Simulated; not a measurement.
**SrNi2As2: relaxation and properties**

Aim: for SrNi2As2, relax cell and atoms and see whether it has a gap, which orbitals make up the states near it and how charge is shared.

Program: an electronic-structure code. Level of theory: DFT r2SCAN, scalar-relativistic, plane waves, PAW. These are calculated values, not measurements.

**What was measured.**

Q: What are the lattice constants?
A: Single-crystal x-ray diffraction gives a = 4.1374 ± 0.0008 Å and c = 10.188 ± 0.004 Å at 124 K for a plate-like crystal grown from Pb flux [1]. A crystal grown from Bi flux has a = 4.1483 ± 0.0011 Å and c = 10.231 ± 0.003 Å at room temperature [2].

Q: Why do the two cells differ?
A: The warmer cell is longer by 0.011 Å in a and 0.043 Å in c, differences of a size that thermal expansion can explain, though the different fluxes may contribute.

Q: Is it a superconductor?
A: Yes. Specific heat on Pb-flux crystals shows a bulk transition at 0.62 K, located by an equal-area construction; the midpoint of the resistive transition is at 0.66 K [1].

Q: What else does the specific heat give?
A: A fit between 0.7 and 3 K, above the transition, yields an electronic coefficient γ of 8.7 mJ/mol K², and its T³ lattice term corresponds to a Debye temperature of 244 K [1].

Q: What separates these values from a static calculation?
A: Thermal expansion and zero-point motion enlarge the measured cell, while electron–phonon coupling raises γ above its bare band value.

Sources

[1] "Superconductivity in SrNi2As2 Single Crystals" (2008, arXiv:0808.1694)
[2] "Non-Fermi-liquid behaviors associated with a magnetic quantum-critical point in Sr(Co{1-x}Ni{x})2As2 single crystals" (2019, arXiv:1907.08238)

Compared below:

“Superconductivity in SrNi2As2 Single Crystals”, 2008, arxiv:0808.1694 reports, for a bulk crystal of SrNi2As2 at 124 K: lattice constant a 4.1374 ± 0.0008 Å.

From “Non-Fermi-liquid behaviors associated with a magnetic quantum-critical point in Sr(Co1-xNix)2As2 single crystals”, 2019, arxiv:1907.08238, for a bulk crystal of SrNi2As2 at 300 K: lattice constant c 10.231 ± 0.003 Å.

The runs below are set against these values where they give the same quantity.

**1. The starting structure**

The structure is tetragonal, space group I4/mmm (No. 139). Conventional cell: a = 4.137 Å, b = 4.137 Å, c = 10.188 Å, α = 90.00°, β = 90.00°, γ = 90.00°. Sr (site symmetry 4/mmm) has 8 As at 3.21 Å and 8 Ni at 3.28 Å as nearest neighbours. Ni (site symmetry -4m2) is surrounded by 4 As at 2.40 Å. As (site symmetry 4mm) is surrounded by 4 Ni at 2.40 Å and 1 As at 2.64 Å and 4 Sr at 3.21 Å.

Structure file:

```cif
data_structure
_symmetry_space_group_name_H-M 'P 1'
_symmetry_Int_Tables_number 1
_cell_length_a 5.8743
_cell_length_b 5.8743
_cell_length_c 5.8743
_cell_angle_alpha 138.761
_cell_angle_beta 138.761
_cell_angle_gamma 59.739
_cell_volume 87.20
loop_
_atom_site_label
_atom_site_type_symbol
_atom_site_fract_x
_atom_site_fract_y
_atom_site_fract_z
_atom_site_occupancy
Sr1 Sr 0.00000 0.00000 0.00000 1
Ni1 Ni 0.25000 0.75000 0.50000 1
Ni2 Ni 0.75000 0.25000 0.50000 1
As1 As 0.62973 0.62973 0.00000 1
As2 As 0.37027 0.37027 0.00000 1
```

**2. Quick check of gap, pressure and forces**

The input, input.yaml:

```yaml
crystal:
  lattice:
    - [-2.0687, 2.0687, 5.094]
    - [2.0687, -2.0687, 5.094]
    - [2.0687, 2.0687, -5.094]
  atoms:
    - { symbol: Sr, position: [0.0, 0.0, 0.0] }
    - { symbol: Ni, position: [0.25, 0.75, 0.5] }
    - { symbol: Ni, position: [0.75, 0.25, 0.5] }
    - { symbol: As, position: [0.62973143, 0.62973143, 0.0] }
    - { symbol: As, position: [0.37026857, 0.37026857, 0.0] }
basis:
  ecutwfc: 500
kpoints:
  mp_grid: { grid: [6, 6, 6] }
hamiltonian:
  xc: r2scan
scf:
  occupations: { method: gaussian, width: 0.1 }
output:
  forces: true
  stress: true
  eigenvalues: true
```

Started as:

```sh
$ dft run input.yaml --threads 2 --pin off --max-ram 5120MiB --backend cpu --events-out ev --progress --plain --runs-dir out
```

Output, cut to the lines that bear on the results:

```text
[...]
SCF converged after 12 iterations
Free energy (F): -24978.375432 eV
[...]
E sigma→0 (E₀):  -24978.366085 eV
Entropy (-TS):   -0.018695 eV (-3.739 meV/atom)
Fermi energy:    13.324170 eV
[...]
--- Forces (eV/Å), atoms counted from 1 ---
  atom   1  Sr     0.00000000     0.00000000    -0.00000000
  atom   2  Ni     0.00000000    -0.00000000     0.00000000
  atom   3  Ni     0.00000000    -0.00000000     0.00000000
  atom   4  As     0.00000000     0.00000000     0.83113513
  atom   5  As    -0.00000000     0.00000000    -0.83113513
[...]
--- Stress (GPa, compression-positive) ---
       -1.514633      -0.000000       0.000000
       -0.000000      -1.514633       0.000000
        0.000000       0.000000      -0.561004
  P = ⅓ Tr σ = -1.1968 GPa (-11.968 kbar)
--- Band table (eV; the first three rows and the last of 30) ---
[...]
```


Read-out: pressure -1.2 GPa, largest force 0.83 eV/Å, gap on this mesh none (metal). With stress or forces this large, a rough relaxation on a coarse mesh goes ahead of the careful one.

[end of part 1 of 4]

Wall-clock times with 5 atoms in the input: r2SCAN single point (2 runs), 52 s to 8.2 min each; r2SCAN cell relaxation (2 runs), 4.5 to 19 min each. They ran on 2 threads of Intel Xeon at 2.5 GHz (Skylake/Cascade Lake). Each time covers all that its run computed. The hosts were shared, so the times are rough. The program was a development build.
